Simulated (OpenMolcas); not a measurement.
# Pd⁴⁺ among point charges: CASSCF and CASPT2 levels and susceptibility, part 2 of 2

How does a field of 6 point charges split the states of Pd⁴⁺, and what χT follows?

OpenMolcas 26.06; ANO-RCC-VDZP, DKH2, active space 6 electrons in 5 orbitals (4d), orbitals: per spin and parity. Surroundings: 6 point charges of -0.85 e arranged as a tetragonal octahedron (D4h), 1.82 Å from the ion, with the axial distance 2.184 Å.

### Step 7. CASPT2: IPEA 0.25, imaginary shift 0.1 (closed shells correlated: 4s 4p)

File a.inp:

```
>>> COPY JOB001 $Project.JobIph
&CASPT2
Multistate=5 1 2 3 4 5
NoMult
Frozen=8 6
IPEA=0.25
Imaginary=0.1
MaxIter=60
WThr=0.0 0.3 0.05
PrWF=0.5
NoMix
>>> COPY JOB002 $Project.JobIph
&CASPT2
Multistate=45 1 2 3 4 5 6 7 8 9 10 11 12 13 14 15 16 17 18 19 20 21 22
23 24 25 26 27 28 29 30 31 32 33 34 35 36 37 38 39 40 41 42 43 44 45
NoMult
Frozen=8 6
IPEA=0.25
Imaginary=0.1
MaxIter=60
WThr=0.0 0.3 0.05
PrWF=0.5
NoMix
>>> COPY JOB003 $Project.JobIph
&CASPT2
Multistate=50 1 2 3 4 5 6 7 8 9 10 11 12 13 14 15 16 17 18 19 20 21 22
23 24 25 26 27 28 29 30 31 32 33 34 35 36 37 38 39 40 41 42 43 44 45 46
47 48 49 50
NoMult
Frozen=8 6
IPEA=0.25
Imaginary=0.1
MaxIter=60
WThr=0.0 0.3 0.05
PrWF=0.5
NoMix
```

Run with:

```bash
$ OMP_NUM_THREADS=1 MOLCAS_MEM=1689 MOLCAS_PROJECT=a pymolcas a.inp > a.log
```

What it wrote:

```text
Orbital specifications:
      -----------------------

      Symmetry species                           1   2
                                                ag  au
      Frozen orbitals                            8   6
      Inactive orbitals                          1   3
      Active orbitals                            5   0
      Secondary orbitals                         7  13
      Deleted orbitals                           0   0
      Number of basis functions                 21  22
Type of calculation                        SS-CASPT2
      Fock operator                              state-specific
      IPEA shift                                 0.25
      Real shift                                 0.00
      Imaginary shift                            0.10
      The input orbitals will be transformed to quasi-canonical
Reference energy:       -5043.7784211567
      E2 (Non-variational):      -0.2505361075
      Shift correction:          -0.0000970936
      E2 (Variational):          -0.2506332011
      Total energy:           -5044.0290543578
      Residual norm:              0.0000000544
      Reference weight:           0.95480
      Contributions to the CASPT2 correlation energy
      Active & Virtual Only:         -0.0793719103
      One Inactive Excited:          -0.1180145579
      Two Inactive Excited:          -0.0531496393
Reference energy:       -5043.7784211567
      E2 (Non-variational):      -0.2505361075
      Shift correction:          -0.0000970936
      E2 (Variational):          -0.2506332011
      Total energy:           -5044.0290543578
      Residual norm:              0.0000000544
      Reference weight:           0.95480
      Contributions to the CASPT2 correlation energy
      Active & Virtual Only:         -0.0793719103
      One Inactive Excited:          -0.1180145579
      Two Inactive Excited:          -0.0531496393
::    CASPT2 Root  1     Total energy:  -5044.02905436
::    CASPT2 Root  2     Total energy:  -5044.02905436
::    CASPT2 Root  3     Total energy:  -5044.02004881
::    CASPT2 Root  4     Total energy:  -5044.01858702
::    CASPT2 Root  5     Total energy:  -5043.99872419
Orbital specifications:
      -----------------------

      Symmetry species                           1   2
                                                ag  au
      Frozen orbitals                            8   6
      Inactive orbitals                          1   3
      Active orbitals                            5   0
      Secondary orbitals                         7  13
      Deleted orbitals                           0   0
      Number of basis functions                 21  22
Type of calculation                        SS-CASPT2
      Fock operator                              state-specific
      IPEA shift                                 0.25
      Real shift                                 0.00
      Imaginary shift                            0.10
      The input orbitals will be transformed to quasi-canonical
Reference energy:       -5043.6896069259
      E2 (Non-variational):      -0.2537520961
      Shift correction:          -0.0000952050
      E2 (Variational):          -0.2538473011
      Total energy:           -5043.9434542270
      Residual norm:              0.0000006279
      Reference weight:           0.95478
      Contributions to the CASPT2 correlation energy
      Active & Virtual Only:         -0.0779465204
      One Inactive Excited:          -0.1234114623
      Two Inactive Excited:          -0.0523941134
Reference energy:       -5043.6896069259
      E2 (Non-variational):      -0.2537520940
      Shift correction:          -0.0000952050
      E2 (Variational):          -0.2538472990
      Total energy:           -5043.9434542249
      Residual norm:              0.0000006279
      Reference weight:           0.95478
      Contributions to the CASPT2 correlation energy
      Active & Virtual Only:         -0.0779465198
      One Inactive Excited:          -0.1234114593
      Two Inactive Excited:          -0.0523941149
::    CASPT2 Root  1     Total energy:  -5043.94345423
::    CASPT2 Root  2     Total energy:  -5043.94345422
::    CASPT2 Root  3     Total energy:  -5043.93912299
::    CASPT2 Root  4     Total energy:  -5043.93777233
::    CASPT2 Root  5     Total energy:  -5043.93625837
::    CASPT2 Root  6     Total energy:  -5043.93431405
::    CASPT2 Root  7     Total energy:  -5043.93431405
::    CASPT2 Root  8     Total energy:  -5043.93151939
::    CASPT2 Root  9     Total energy:  -5043.93151939
::    CASPT2 Root 10     Total energy:  -5043.92724601
::    CASPT2 Root 11     Total energy:  -5043.92554106
::    CASPT2 Root 12     Total energy:  -5043.92742043
::    CASPT2 Root 13     Total energy:  -5043.92742042
::    CASPT2 Root 14     Total energy:  -5043.92210765
::    CASPT2 Root 15     Total energy:  -5043.92525990
::    CASPT2 Root 16     Total energy:  -5043.91602764
::    CASPT2 Root 17     Total energy:  -5043.91602764
::    CASPT2 Root 18     Total energy:  -5043.91796407
::    CASPT2 Root 19     Total energy:  -5043.91656264
::    CASPT2 Root 20     Total energy:  -5043.91656264
::    CASPT2 Root 21     Total energy:  -5043.91148088
::    CASPT2 Root 22     Total energy:  -5043.91148088
::    CASPT2 Root 23     Total energy:  -5043.91197140
::    CASPT2 Root 24     Total energy:  -5043.90770295
::    CASPT2 Root 25     Total energy:  -5043.90454509
::    CASPT2 Root 26     Total energy:  -5043.89952710
::    CASPT2 Root 27     Total energy:  -5043.89853305
::    CASPT2 Root 28     Total energy:  -5043.89648439
::    CASPT2 Root 29     Total energy:  -5043.89327413
::    CASPT2 Root 30     Total energy:  -5043.89327413
Orbital specifications:
      -----------------------

      Symmetry species                           1   2
                                                ag  au
      Frozen orbitals                            8   6
      Inactive orbitals                          1   3
      Active orbitals                            5   0
      Secondary orbitals                         7  13
      Deleted orbitals                           0   0
      Number of basis functions                 21  22
Type of calculation                        SS-CASPT2
      Fock operator                              state-specific
      IPEA shift                                 0.25
      Real shift                                 0.00
      Imaginary shift                            0.10
      The input orbitals will be transformed to quasi-canonical
Reference energy:       -5043.6499739790
      E2 (Non-variational):      -0.2509286774
      Shift correction:          -0.0000902640
      E2 (Variational):          -0.2510189415
      Total energy:           -5043.9009929204
      Residual norm:              0.0000002417
      Reference weight:           0.95611
      Contributions to the CASPT2 correlation energy
      Active & Virtual Only:         -0.0762741338
      One Inactive Excited:          -0.1224120778
      Two Inactive Excited:          -0.0522424659
Reference energy:       -5043.6430827969
      E2 (Non-variational):      -0.2541628557
      Shift correction:          -0.0000953927
      E2 (Variational):          -0.2542582484
      Total energy:           -5043.8973410453
      Residual norm:              0.0000004353
      Reference weight:           0.95470
      Contributions to the CASPT2 correlation energy
      Active & Virtual Only:         -0.0761036940
      One Inactive Excited:          -0.1277490728
      Two Inactive Excited:          -0.0503100889
::    CASPT2 Root  1     Total energy:  -5043.90099292
::    CASPT2 Root  2     Total energy:  -5043.89734105
::    CASPT2 Root  3     Total energy:  -5043.89734105
::    CASPT2 Root  4     Total energy:  -5043.89203322
::    CASPT2 Root  5     Total energy:  -5043.88879948
::    CASPT2 Root  6     Total energy:  -5043.88742463
::    CASPT2 Root  7     Total energy:  -5043.88859401
::    CASPT2 Root  8     Total energy:  -5043.88859401
::    CASPT2 Root  9     Total energy:  -5043.88558799
::    CASPT2 Root 10     Total energy:  -5043.88039463
::    CASPT2 Root 11     Total energy:  -5043.88143238
::    CASPT2 Root 12     Total energy:  -5043.87962867
::    CASPT2 Root 13     Total energy:  -5043.87962867
::    CASPT2 Root 14     Total energy:  -5043.87450693
::    CASPT2 Root 15     Total energy:  -5043.87326640
::    CASPT2 Root 16     Total energy:  -5043.86685426
::    CASPT2 Root 17     Total energy:  -5043.86685426
::    CASPT2 Root 18     Total energy:  -5043.86718042
::    CASPT2 Root 19     Total energy:  -5043.86514891
::    CASPT2 Root 20     Total energy:  -5043.86658691
::    CASPT2 Root 21     Total energy:  -5043.86445372
::    CASPT2 Root 22     Total energy:  -5043.86445372
::    CASPT2 Root 23     Total energy:  -5043.86863112
::    CASPT2 Root 24     Total energy:  -5043.85363170
::    CASPT2 Root 25     Total energy:  -5043.85808523
::    CASPT2 Root 26     Total energy:  -5043.85808524
::    CASPT2 Root 27     Total energy:  -5043.85023986
::    CASPT2 Root 28     Total energy:  -5043.83898715
::    CASPT2 Root 29     Total energy:  -5043.83390944
::    CASPT2 Root 30     Total energy:  -5043.83390944
```

This run: 6.5 s of run time, 1 thread of Arm Neoverse V1, shared host.

SS-CASPT2: lowest energy less the reference's lowest, -0.2506 hartree; reference weights 0.945 to 0.956.

States without spin-orbit coupling:

| state | degeneracy | E (cm-1) | free-ion L (%) |
| --- | --- | --- | --- |
| 5E | 2 | 0 | D (100) |
| 5A1 | 1 | 1976 | D (100) |
| 5B2 | 1 | 2297 | D (100) |
| 5B1 | 1 | 6657 | D (100) |
| 3E | 2 | 18787 | H (70) |
| 3B2 | 1 | 19738 | H (68) |
| 3A2 | 1 | 20034 | H (83) |
| 3A2 | 1 | 20366 | H (55) |
| 3E | 2 | 20793 | H (90) |
| 3E | 2 | 21406 | H (68) |
| 3E | 2 | 22306 | P (45) |
| 3B1 | 1 | 22344 | H (75) |
| 3A1 | 1 | 22719 | H (96) |
| 3A2 | 1 | 22780 | P (68) |
| 3B2 | 1 | 23472 | F (37) |
| 3B1 | 1 | 24382 | F (83) |
| 3E | 2 | 24689 | F (51) |
| 3E | 2 | 24806 | G (34) |
| 3B2 | 1 | 25697 | F (51) |
| 3E | 2 | 25804 | G (55) |
| 3A1 | 1 | 26634 | G (100) |
| 3A2 | 1 | 27327 | F (51) |
| 1A1 | 1 | 28106 | I (55) |
| 3A1 | 1 | 28428 | G (89) |

With spin-orbit coupling:

```csv
E (cm-1),Degeneracy,Label,2S+1,g
0,1,B2,5,
93,2,E,5,0.00 0.00 2.81
150,1,B1,5,
200,1,A1,5,
220,2,E,5,0.00 0.00 4.25
1760,1,A2,5,
2020,2,E,5,0.00 0.00 4.97
2770,1,A1,5,
2840,1,A2,5,
3620,1,B2,5,
3730,2,E,5,0.00 0.00 4.70
3790,1,B1,5,
4190,1,B2,5,
4400,2,E,5,0.00 0.00 3.17
4470,1,A1,5,
8160,1,B1,5,
8280,2,E,5,0.00 0.00 2.35
8580,1,A1,5,
8610,1,A2,5,
18460,1,B1,3,
18680,1,A1,3,
18800,2,E,3,0.00 0.00 1.53
19100,1,B2,3,
20150,1,A1,3,
```

Powder χT (cm³ K/mol): 0.14 at 2 K, 0.36 at 5 K, 0.72 at 10 K, 1.43 at 20 K, 3.18 at 50 K, 4.36 at 100 K, 4.71 at 150 K, 4.85 at 200 K, 4.92 at 250 K, 4.96 at 300 K.

### Step 8. The methods side by side

A. CASSCF
B. SS-CASPT2, IPEA 0.25, imaginary shift 0.1 (closed shells correlated: 4s 4p)

| method | ground state | first state of that spin (cm-1) | first gap with spin-orbit (cm-1) | χT at 300 K |
| --- | --- | --- | --- | --- |
| A | 5E | 5A1 1851 | 86.6 | 5.01 |
| B | 5E | 5A1 1976 | 92.7 | 4.96 |

### Step 9. What came out

What follows sums up all 2 parts.

| quantity | value |
| --- | --- |
| method | SS-CASPT2, IPEA 0.25, imaginary shift 0.1 (closed shells correlated: 4s 4p) |
| spin-free ground state | 5E, 2-fold in its orbital part |
| first state of the same spin within the active space | 5A1 at 1980 cm⁻¹ |
| lowest level | 1-fold B2 |
| next level | 92.7 cm⁻¹ |
| χT at 300 K | 4.96 cm³ K/mol |
| effective moment at 300 K | 6.30 μB |

Cost by method:

| method | time of its own steps | time with the reference |
| --- | --- | --- |
| A. CASSCF | 25 s | 25 s |
| B. SS-CASPT2, IPEA 0.25, imaginary shift 0.1, +4s 4p | 6.5 s | 31 s |

Times are of one thread on a shared host.

What this shows: The spin-free ground state (5E) comes to 100 % from free-ion D terms and keeps the highest spin of the shell. χT at 300 K is 4.96, against 3.01 cm³ K/mol for the spin alone, so orbital moment adds to it. An active space of the d shell alone favours high spin; real ions in strong fields can be low spin. The field of point charges can differ much from that of real complexes. With metal d orbitals alone active, the gaps between spin states are rough; where two lie within a few thousand cm-1, their order is open. This is an electrostatic model: the charges have no orbitals.
